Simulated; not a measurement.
**C₄H₁₃BO: one molecule under many settings**

Aim: run C₄H₁₃BO under a spread of inputs, and see what each costs and gives.

Method: the settings change from run to run; program: unnamed code, Gaussian basis.

1 further run of the same task is left out (it didn't finish). Runs told in other sessions of the task aren't counted.

## (1) The relaxed structure

The geometry comes from an earlier relaxation with PBE0-D4 in a triple-zeta def2 set; it is a stationary point, not always the lowest conformer.

SMILES `C[BH-](C)[O+](C)C`, 19 atoms, charge 0, spin multiplicity 1.

Atoms are counted from 1 here; the program's logs count them from 0.

Bond lengths: C1–B2 1.600 Å, C1–H7 1.096 Å, C1–H8 1.096 Å, C1–H9 1.097 Å, B2–C3 1.596 Å, B2–O4 1.720 Å, B2–H10 1.215 Å, C3–H11 1.096 Å, C3–H12 1.097 Å, C3–H13 1.095 Å, O4–C5 1.422 Å, O4–C6 1.422 Å, C5–H14 1.087 Å, C5–H15 1.094 Å, C5–H16 1.092 Å, C6–H17 1.086 Å, C6–H18 1.093 Å, C6–H19 1.092 Å. Angles: B2–C1–H7 107.8°, B2–C1–H8 114.8°, B2–C1–H9 114.0°, H7–C1–H8 105.7°, H7–C1–H9 105.9°, H8–C1–H9 107.8°, C1–B2–C3 116.7°, C1–B2–O4 106.6°, C1–B2–H10 114.3°, C3–B2–O4 104.9°, C3–B2–H10 113.8°, O4–B2–H10 98.0°, B2–C3–H11 107.9°, B2–C3–H12 114.8°, B2–C3–H13 113.4°, H11–C3–H12 105.8°, H11–C3–H13 106.2°, H12–C3–H13 108.1° and more.

## (2) PBEsol/6-31G

This run has atoms shaken by 0.08 Å, density fitting with def2-universal-jkfit, finite nuclei, D4 dispersion.

The input, in.yaml:

```yaml
crystal:
  periodic: [false, false, false]
  atoms:
    - {symbol: C, position_ang: [-0.296528, -1.912150, -0.295772]}
    - {symbol: B, position_ang: [0.688510, -0.488976, -0.533567]}
    - {symbol: C, position_ang: [1.803864, -0.437732, 0.566576]}
    - {symbol: O, position_ang: [-0.148858, 0.970011, -0.114465]}
    - {symbol: C, position_ang: [-1.063247, 1.451069, -1.125036]}
    - {symbol: C, position_ang: [-0.697974, 1.080322, 1.273990]}
    - {symbol: H, position_ang: [0.287507, -2.744812, -0.815941]}
    - {symbol: H, position_ang: [-1.152858, -1.722055, -0.967008]}
    - {symbol: H, position_ang: [-0.560393, -1.898066, 0.678414]}
    - {symbol: H, position_ang: [1.015759, -0.115738, -1.520650]}
    - {symbol: H, position_ang: [2.549237, -1.218695, 0.244965]}
    - {symbol: H, position_ang: [1.506430, -0.783889, 1.695754]}
    - {symbol: H, position_ang: [2.353936, 0.440835, 0.874252]}
    - {symbol: H, position_ang: [-0.433546, 1.221825, -2.023146]}
    - {symbol: H, position_ang: [-1.846975, 0.742618, -1.171477]}
    - {symbol: H, position_ang: [-1.271276, 2.397450, -0.808532]}
    - {symbol: H, position_ang: [-0.088558, 0.629605, 1.849468]}
    - {symbol: H, position_ang: [-1.663266, 0.373698, 1.058659]}
    - {symbol: H, position_ang: [-1.212284, 2.059197, 1.322669]}
basis:
  gaussian: {orbitals: 6-31G, fitting: {mean_field: def2-universal-jkfit}, nuclear_model: gaussian}
hamiltonian: {xc: {name: PBEsol}, dispersion: d4}
```

The run is started by

```
$ dft run in.yaml --threads 4 --pin off --events-out ev --progress --plain --max-ram 11315MiB
```

The program printed:

```text
Functional definition: PBEsol
  name "PBEsol"
  cite "Perdew et al., Phys. Rev. Lett. 100, 136406 (2008) doi:10.1103/PhysRevLett.100.136406"
  cite "Perdew, Burke & Ernzerhof, Phys. Rev. Lett. 77, 3865 (1996) doi:10.1103/PhysRevLett.77.3865"
  parent pbesol
  exchange = pbesol_x
  correlation = pbesol_c
686 factors; integrals over basis functions are off by at most 5.9e-2 eV
mean field evaluation 1: about -7025.1471 eV, gradient 7.3e1 eV
mean field evaluation 2: about -7011.3062 eV, gradient 9.7e1 eV
mean field evaluation 4: about -7038.6615 eV, gradient 7.8e0 eV
mean field evaluation 8: about -7038.7769 eV, gradient 9.9e-2 eV
mean field evaluation 16: about -7038.7769 eV, gradient 8.7e-5 eV
mean field -7038.77691006 eV, -258.6702803904 hartree, gradient 8.7e-5 eV, S^2 0.000000; 0 other end points of the search recorded, 0 dependent functions left out
reference -7038.77693762 eV, -258.6702814030 hartree; 25, 25 occupied and 55, 55 virtual orbitals, 686 factors
Total energy: -7038.91283074 eV, -258.6752753831 hartree
```

It took 1.1 s on 4 threads of Arm Neoverse V1, shared host.

## (3) LC-wPBE/ANO-RCC-VTZP

Set apart from the defaults: finite nuclei.

The input, in.yaml:

```yaml
crystal:
  periodic: [false, false, false]
  atoms:
    - {symbol: C, position_ang: [-0.286441, -1.725109, -0.347849]}
    - {symbol: B, position_ang: [0.730542, -0.492747, -0.438520]}
    - {symbol: C, position_ang: [1.923549, -0.467986, 0.622074]}
    - {symbol: O, position_ang: [-0.184258, 0.925547, -0.107383]}
    - {symbol: C, position_ang: [-1.066202, 1.321525, -1.149580]}
    - {symbol: C, position_ang: [-0.793577, 0.999318, 1.175383]}
    - {symbol: H, position_ang: [0.253403, -2.629020, -0.651612]}
    - {symbol: H, position_ang: [-1.152528, -1.657492, -1.015799]}
    - {symbol: H, position_ang: [-0.658005, -1.923207, 0.665108]}
    - {symbol: H, position_ang: [1.074479, -0.211172, -1.569641]}
    - {symbol: H, position_ang: [2.665229, -1.212703, 0.312010]}
    - {symbol: H, position_ang: [1.635521, -0.741665, 1.644706]}
    - {symbol: H, position_ang: [2.450733, 0.490955, 0.661771]}
    - {symbol: H, position_ang: [-0.502270, 1.260559, -2.076365]}
    - {symbol: H, position_ang: [-1.930864, 0.653591, -1.194792]}
    - {symbol: H, position_ang: [-1.394218, 2.346865, -0.965312]}
    - {symbol: H, position_ang: [-0.042807, 0.705953, 1.903850]}
    - {symbol: H, position_ang: [-1.652149, 0.324653, 1.230659]}
    - {symbol: H, position_ang: [-1.111839, 2.027834, 1.357589]}
basis:
  gaussian: {orbitals: ANO-RCC-VTZP, nuclear_model: gaussian}
hamiltonian: {xc: {name: LC-wPBE}}
```

Same command.

The program printed (excerpt; [...] marks lines left out):

```text
Functional definition: LC-wPBE
  name "LC-wPBE"
  cite "Vydrov & Scuseria, J. Chem. Phys. 125, 234109 (2006) doi:10.1063/1.2409292"
  cite "Heyd & Scuseria, J. Chem. Phys. 120, 7274 (2004) doi:10.1063/1.1668634"
  cite "Ernzerhof & Perdew, J. Chem. Phys. 109, 3313 (1998) doi:10.1063/1.476928"
  cite "Perdew, Burke & Ernzerhof, Phys. Rev. Lett. 77, 3865 (1996) doi:10.1103/PhysRevLett.77.3865"
  parent pbe
[...]
2107 factors; their error is unknown
914 factors; integrals over basis functions are off by at most 1.4e-5 eV
[...]
mean field -7085.45506506 eV, -260.3856709469 hartree, gradient 4.0e-5 eV, S^2 0.000000; 0 other end points of the search recorded, 0 dependent functions left out
reference -7085.45506507 eV, -260.3856709473 hartree; 25, 25 occupied and 337, 337 virtual orbitals, 2107 factors
Total energy: -7085.45506507 eV, -260.3856709473 hartree
Relativity: scalar
```

Wall time 22 s (4 threads of Arm Neoverse V1, shared host); peak memory 1.6 GiB.

## (4) revPBE0/6-31G

This run has atoms shaken by 0.15 Å, density fitting with cc-pVTZ-jkfit, D3(BJ) with three-body dispersion.

The input, in.yaml:

```yaml
crystal:
  periodic: [false, false, false]
  atoms:
    - {symbol: C, position_ang: [-0.131782, -1.620305, -0.342827]}
    - {symbol: B, position_ang: [0.797016, -0.421594, -0.287798]}
    - {symbol: C, position_ang: [1.886684, -0.477517, 0.654310]}
    - {symbol: O, position_ang: [-0.242150, 1.149131, -0.276115]}
    - {symbol: C, position_ang: [-0.965961, 1.155477, -1.217197]}
    - {symbol: C, position_ang: [-0.721225, 1.149737, 1.145286]}
    - {symbol: H, position_ang: [0.352403, -2.655497, -0.672481]}
    - {symbol: H, position_ang: [-1.299559, -1.712473, -1.215492]}
    - {symbol: H, position_ang: [-0.606052, -2.001321, 0.684547]}
    - {symbol: H, position_ang: [1.242575, -0.305811, -1.636894]}
    - {symbol: H, position_ang: [2.941664, -0.985581, 0.391560]}
    - {symbol: H, position_ang: [1.399480, -0.775573, 1.564159]}
    - {symbol: H, position_ang: [2.413718, 0.682616, 1.006738]}
    - {symbol: H, position_ang: [-0.614051, 1.173463, -2.160998]}
    - {symbol: H, position_ang: [-1.718949, 0.494663, -1.160625]}
    - {symbol: H, position_ang: [-1.336223, 2.434568, -0.835917]}
    - {symbol: H, position_ang: [-0.081321, 0.697266, 1.727610]}
    - {symbol: H, position_ang: [-1.736647, 0.305670, 1.379869]}
    - {symbol: H, position_ang: [-0.980997, 1.782593, 1.278607]}
basis:
  gaussian: {orbitals: 6-31G, fitting: {mean_field: cc-pVTZ-jkfit}}
hamiltonian: {xc: {name: revPBE0}, dispersion: d3bjatm}
output: {forces: true}
```

Launched as before.

The program printed (excerpt; [...] marks lines left out):

```text
Functional definition: revPBE0
  name "revPBE0"
  cite "Zhang & Yang, Phys. Rev. Lett. 80, 890 (1998) doi:10.1103/PhysRevLett.80.890"
  cite "Adamo & Barone, J. Chem. Phys. 110, 6158 (1999) doi:10.1063/1.478522"
  cite "Perdew, Burke & Ernzerhof, Phys. Rev. Lett. 77, 3865 (1996) doi:10.1103/PhysRevLett.77.3865"
[...]
864 factors; integrals over basis functions are off by at most 1.0e-3 eV
[...]
mean field -7063.25963644 eV, -259.5700039897 hartree, gradient 2.9e-5 eV, S^2 0.000000; 0 other end points of the search recorded, 0 dependent functions left out
[...]
reference -7063.25966415 eV, -259.5700050082 hartree; 25, 25 occupied and 55, 55 virtual orbitals, 864 factors
Total energy: -7064.20538069 eV, -259.6047594500 hartree
Atom 0 at    -0.131782    -1.620305    -0.342827 Å, force    -5.329113    -5.224106    -0.182611 eV/Å
[...]
Atom 9 at     1.242575    -0.305811    -1.636894 Å, force    -0.756990     0.409003     2.067643 eV/Å
Atom 10 at     2.941664    -0.985581     0.391560 Å, force    -2.923366     0.484574     0.530881 eV/Å
Atom 11 at     1.399480    -0.775573     1.564159 Å, force     0.808545    -0.993559     1.439527 eV/Å
Atom 12 at     2.413718     0.682616     1.006738 Å, force    -1.733138    -2.895345    -1.196629 eV/Å
Atom 13 at    -0.614051     1.173463    -2.160998 Å, force     2.085145     0.212412    -2.981737 eV/Å
Atom 14 at    -1.718949     0.494663    -1.160625 Å, force    -3.601284    -2.313657    -0.136627 eV/Å
Atom 15 at    -1.336223     2.434568    -0.835917 Å, force    -1.352917    -2.257427    -2.989503 eV/Å
Atom 16 at    -0.081321     0.697266     1.727610 Å, force     4.134143    -1.446023     2.760519 eV/Å
Atom 17 at    -1.736647     0.305670     1.379869 Å, force     2.661766     2.390460    -1.491333 eV/Å
Atom 18 at    -0.980997     1.782593     1.278607 Å, force   -18.025946    45.795935     9.893646 eV/Å
Dipole moment:    -0.421042     0.239147     0.494395 e Å
```

Wall time 1.3 s (4 threads of Arm Neoverse V1, shared host).

Largest force 50.200 eV/Å, dipole 3.32 D.

## (5) HF/aug-pcseg-2

Options: charge +1, multiplicity 2.

The input, in.yaml:

```yaml
crystal:
  periodic: [false, false, false]
  atoms:
    - {symbol: C, position_ang: [-0.286441, -1.725109, -0.347849]}
    - {symbol: B, position_ang: [0.730542, -0.492747, -0.438520]}
    - {symbol: C, position_ang: [1.923549, -0.467986, 0.622074]}
    - {symbol: O, position_ang: [-0.184258, 0.925547, -0.107383]}
    - {symbol: C, position_ang: [-1.066202, 1.321525, -1.149580]}
    - {symbol: C, position_ang: [-0.793577, 0.999318, 1.175383]}
    - {symbol: H, position_ang: [0.253403, -2.629020, -0.651612]}
    - {symbol: H, position_ang: [-1.152528, -1.657492, -1.015799]}
    - {symbol: H, position_ang: [-0.658005, -1.923207, 0.665108]}
    - {symbol: H, position_ang: [1.074479, -0.211172, -1.569641]}
    - {symbol: H, position_ang: [2.665229, -1.212703, 0.312010]}
    - {symbol: H, position_ang: [1.635521, -0.741665, 1.644706]}
    - {symbol: H, position_ang: [2.450733, 0.490955, 0.661771]}
    - {symbol: H, position_ang: [-0.502270, 1.260559, -2.076365]}
    - {symbol: H, position_ang: [-1.930864, 0.653591, -1.194792]}
    - {symbol: H, position_ang: [-1.394218, 2.346865, -0.965312]}
    - {symbol: H, position_ang: [-0.042807, 0.705953, 1.903850]}
    - {symbol: H, position_ang: [-1.652149, 0.324653, 1.230659]}
    - {symbol: H, position_ang: [-1.111839, 2.027834, 1.357589]}
basis:
  gaussian: {orbitals: aug-pcseg-2}
total_charge: 1
magnetization: {spin_polarized: true, initial_magnetization: 1}
hamiltonian: {xc: {name: HF}}
```

Same command.

The program printed:

```text
Functional definition: HF
  name "HF"
  cite "Fock, Z. Phys. 61, 126 (1930) doi:10.1007/BF01340294"
  parent pbe
  exchange = exact_x
  correlation = 0
2374 factors; their error is unknown
mean field evaluation 1: about -7020.0627 eV, gradient 4.1e1 eV
mean field evaluation 2: about -7026.8265 eV, gradient 2.1e1 eV
mean field evaluation 4: about -7028.7727 eV, gradient 1.9e0 eV
mean field evaluation 8: about -7028.8277 eV, gradient 2.4e-1 eV
mean field evaluation 16: about -7028.8340 eV, gradient 1.0e-1 eV
mean field evaluation 32: about -7029.1571 eV, gradient 2.3e-5 eV
mean field evaluation 64: about -7029.0790 eV, gradient 6.9e-2 eV
mean field evaluation 96: about -7026.9594 eV, gradient 5.4e0 eV
mean field evaluation 128: about -7025.3661 eV, gradient 6.7e0 eV
mean field evaluation 160: about -7028.8704 eV, gradient 2.3e0 eV
mean field -7029.15712380 eV, -258.3167597659 hartree, gradient 1.6e-5 eV, S^2 0.762959; 2 other end points of the search recorded, 0 dependent functions left out
reference -7029.15712380 eV, -258.3167597659 hartree; 25, 24 occupied and 550, 551 virtual orbitals, 2374 factors
Total energy: -7029.15712380 eV, -258.3167597659 hartree
```

Run time: 4.1 min. Hardware: 4 threads of Arm Neoverse V1, shared host; peak memory 4.7 GiB.

⟨S²⟩ 0.763.

## (6) PBE0-DH/6-31G

Set apart from the defaults: multiplicity 3, atoms shaken by 0.15 Å.

The input, in.yaml:

```yaml
crystal:
  periodic: [false, false, false]
  atoms:
    - {symbol: C, position_ang: [-0.402132, -1.722261, -0.343929]}
    - {symbol: B, position_ang: [0.866074, -0.579733, -0.291699]}
    - {symbol: C, position_ang: [1.904242, -0.169224, 0.791062]}
    - {symbol: O, position_ang: [-0.096053, 0.935757, -0.018660]}
    - {symbol: C, position_ang: [-1.087565, 1.403345, -0.865764]}
    - {symbol: C, position_ang: [-0.825351, 1.134693, 1.193177]}
    - {symbol: H, position_ang: [0.444358, -2.656837, -0.600517]}
    - {symbol: H, position_ang: [-1.220082, -1.726978, -1.163732]}
    - {symbol: H, position_ang: [-0.774390, -1.601697, 0.452770]}
    - {symbol: H, position_ang: [1.167383, -0.409663, -1.431078]}
    - {symbol: H, position_ang: [2.602528, -1.338296, 0.139342]}
    - {symbol: H, position_ang: [1.612446, -0.798117, 1.635546]}
    - {symbol: H, position_ang: [2.525581, 0.406916, 0.688061]}
    - {symbol: H, position_ang: [-0.431806, 1.287217, -1.908646]}
    - {symbol: H, position_ang: [-2.070687, 0.899012, -0.927291]}
    - {symbol: H, position_ang: [-1.521576, 2.395105, -0.850668]}
    - {symbol: H, position_ang: [-0.273926, 0.543900, 1.807144]}
    - {symbol: H, position_ang: [-1.593115, 0.360943, 1.143310]}
    - {symbol: H, position_ang: [-1.202212, 1.896283, 1.355664]}
basis:
  gaussian: {orbitals: 6-31G}
magnetization: {spin_polarized: true, initial_magnetization: 2}
hamiltonian: {xc: {name: PBE0-DH}}
```

Same command.

The program printed (excerpt; [...] marks lines left out):

```text
Functional definition: PBE0-DH
  name "PBE0-DH"
  cite "Brémond & Adamo, J. Chem. Phys. 135, 024106 (2011) doi:10.1063/1.3604569"
  cite "Perdew, Burke & Ernzerhof, Phys. Rev. Lett. 77, 3865 (1996) doi:10.1103/PhysRevLett.77.3865"
[...]
1125 factors; integrals over basis functions are off by at most 2.0e-4 eV
[...]
mean field -7053.43694307 eV, -259.2090266664 hartree, gradient 7.6e-6 eV, S^2 2.006357; 1 other end points of the search recorded, 0 dependent functions left out
6 core orbitals not correlated: weight in the atoms' cores, before any rotation towards them, 1.000 or more for the frozen orbitals, at most 0.000 for the correlated occupied ones
reference -7053.43695673 eV, -259.2090271686 hartree; 20, 18 occupied and 54, 56 virtual orbitals, 1125 factors
second order -18.39770944 eV of doubles, -0.00000000 eV of singles
Total energy: -7055.73667041 eV, -259.2935400876 hartree
```

Wall time 3.1 s (4 threads of Arm Neoverse V1, shared host); peak memory 0.26 GiB.

⟨S²⟩ 2.006.

## (7) B97/def2-SVP

This run has multiplicity 3, atoms shaken by 0.15 Å.

The input, in.yaml:

```yaml
crystal:
  periodic: [false, false, false]
  atoms:
    - {symbol: C, position_ang: [-0.353112, -1.638692, -0.367836]}
    - {symbol: B, position_ang: [0.477845, -0.419603, -0.634057]}
    - {symbol: C, position_ang: [1.868094, -0.103408, 0.407126]}
    - {symbol: O, position_ang: [-0.151111, 0.946057, -0.154790]}
    - {symbol: C, position_ang: [-1.168212, 1.045151, -1.379701]}
    - {symbol: C, position_ang: [-0.717561, 0.779781, 1.158815]}
    - {symbol: H, position_ang: [0.669631, -2.806779, -0.552939]}
    - {symbol: H, position_ang: [-1.010466, -1.414552, -0.901626]}
    - {symbol: H, position_ang: [-0.766837, -1.833323, 0.720379]}
    - {symbol: H, position_ang: [1.355425, -0.317110, -1.618486]}
    - {symbol: H, position_ang: [2.772595, -1.247584, 0.263377]}
    - {symbol: H, position_ang: [1.546083, -0.782722, 1.610748]}
    - {symbol: H, position_ang: [2.483494, 0.343312, 0.671646]}
    - {symbol: H, position_ang: [-0.660662, 1.440013, -2.256918]}
    - {symbol: H, position_ang: [-2.050759, 0.690174, -1.178602]}
    - {symbol: H, position_ang: [-1.567433, 2.470163, -0.926144]}
    - {symbol: H, position_ang: [0.035231, 0.563076, 2.146139]}
    - {symbol: H, position_ang: [-1.520738, 0.454703, 1.424742]}
    - {symbol: H, position_ang: [-1.229512, 2.101077, 1.381043]}
basis:
  gaussian: {orbitals: def2-SVP}
magnetization: {spin_polarized: true, initial_magnetization: 2}
hamiltonian: {xc: {name: B97}}
output: {forces: true}
```

Launched as before.

The program printed (excerpt; [...] marks lines left out):

```text
Functional definition: B97
  name "B97"
  cite "Becke, J. Chem. Phys. 107, 8554 (1997) doi:10.1063/1.475007"
[...]
      + integral(e_c_pw_opposite_spin*poly(b97_u_opposite, cos0, cos1, cos2))
1532 factors; integrals over basis functions are off by at most 1.2e-3 eV
[...]
mean field -7055.31462335 eV, -259.2780301443 hartree, gradient 2.3e-5 eV, S^2 2.011728; 2 other end points of the search recorded, 0 dependent functions left out
[...]
reference -7055.31465314 eV, -259.2780312388 hartree; 26, 24 occupied and 123, 125 virtual orbitals, 1532 factors
Total energy: -7055.31465314 eV, -259.2780312388 hartree
Atom 0 at    -0.353112    -1.638692    -0.367836 Å, force    12.410505    -7.273094    10.702852 eV/Å
Atom 1 at     0.477845    -0.419603    -0.634057 Å, force     3.132785     2.884637     0.996118 eV/Å
[...]
Atom 9 at     1.355425    -0.317110    -1.618486 Å, force    -0.986964     0.089568     0.640278 eV/Å
Atom 10 at     2.772595    -1.247584     0.263377 Å, force    -2.449743     2.921764    -0.363807 eV/Å
Atom 11 at     1.546083    -0.782722     1.610748 Å, force     0.236008     2.226999    -3.311919 eV/Å
Atom 12 at     2.483494     0.343312     0.671646 Å, force    18.414299    15.693986     7.205289 eV/Å
Atom 13 at    -0.660662     1.440013    -2.256918 Å, force    -0.496426    -0.250263    -0.366483 eV/Å
Atom 14 at    -2.050759     0.690174    -1.178602 Å, force    -5.413863    -2.456019     0.361494 eV/Å
Atom 15 at    -1.567433     2.470163    -0.926144 Å, force     0.577476    -0.527689     0.378713 eV/Å
Atom 16 at     0.035231     0.563076     2.146139 Å, force    -1.558662     0.803801    -3.300285 eV/Å
Atom 17 at    -1.520738     0.454703     1.424742 Å, force   -10.425016    -5.747938     1.485033 eV/Å
Atom 18 at    -1.229512     2.101077     1.381043 Å, force     1.906307    -3.347980    -0.495400 eV/Å
Dipole moment:    -0.026137    -0.100087     0.258635 e Å
```

Run time: 17 s. Hardware: 4 threads of Arm Neoverse V1, shared host; peak memory 0.67 GiB.

Largest force 27.464 eV/Å, dipole 1.34 D, ⟨S²⟩ 2.012.

## (8) PBE-QIDH/cc-pVDZ

The input, in.yaml:

```yaml
crystal:
  periodic: [false, false, false]
  atoms:
    - {symbol: C, position_ang: [-0.286441, -1.725109, -0.347849]}
    - {symbol: B, position_ang: [0.730542, -0.492747, -0.438520]}
    - {symbol: C, position_ang: [1.923549, -0.467986, 0.622074]}
    - {symbol: O, position_ang: [-0.184258, 0.925547, -0.107383]}
    - {symbol: C, position_ang: [-1.066202, 1.321525, -1.149580]}
    - {symbol: C, position_ang: [-0.793577, 0.999318, 1.175383]}
    - {symbol: H, position_ang: [0.253403, -2.629020, -0.651612]}
    - {symbol: H, position_ang: [-1.152528, -1.657492, -1.015799]}
    - {symbol: H, position_ang: [-0.658005, -1.923207, 0.665108]}
    - {symbol: H, position_ang: [1.074479, -0.211172, -1.569641]}
    - {symbol: H, position_ang: [2.665229, -1.212703, 0.312010]}
    - {symbol: H, position_ang: [1.635521, -0.741665, 1.644706]}
    - {symbol: H, position_ang: [2.450733, 0.490955, 0.661771]}
    - {symbol: H, position_ang: [-0.502270, 1.260559, -2.076365]}
    - {symbol: H, position_ang: [-1.930864, 0.653591, -1.194792]}
    - {symbol: H, position_ang: [-1.394218, 2.346865, -0.965312]}
    - {symbol: H, position_ang: [-0.042807, 0.705953, 1.903850]}
    - {symbol: H, position_ang: [-1.652149, 0.324653, 1.230659]}
    - {symbol: H, position_ang: [-1.111839, 2.027834, 1.357589]}
basis:
  gaussian: {orbitals: cc-pVDZ}
hamiltonian: {xc: {name: PBE-QIDH}}
```

Same command.

The program printed (excerpt; [...] marks lines left out):

```text
Functional definition: PBE-QIDH
  name "PBE-QIDH"
  cite "Brémond, Sancho-García, Pérez-Jiménez & Adamo, J. Chem. Phys. 141, 031101 (2014) doi:10.1063/1.4890314"
  cite "Perdew, Burke & Ernzerhof, Phys. Rev. Lett. 77, 3865 (1996) doi:10.1103/PhysRevLett.77.3865"
[...]
1339 factors; integrals over basis functions are off by at most 1.1e-3 eV
[...]
mean field -7063.14792811 eV, -259.5658987843 hartree, gradient 4.2e-6 eV, S^2 0.000000; 0 other end points of the search recorded, 0 dependent functions left out
6 core orbitals not correlated: weight in the atoms' cores, before any rotation towards them, 1.000 or more for the frozen orbitals, at most 0.000 for the correlated occupied ones
reference -7063.14794065 eV, -259.5658992454 hartree; 19, 19 occupied and 124, 124 virtual orbitals, 1339 factors
second order -27.07810110 eV of doubles, -0.00000000 eV of singles
Total energy: -7072.17397435 eV, -259.8975998658 hartree
```

Wall time 3.6 s (4 threads of Arm Neoverse V1, shared host); peak memory 0.35 GiB.

[end of part 1 of 2]
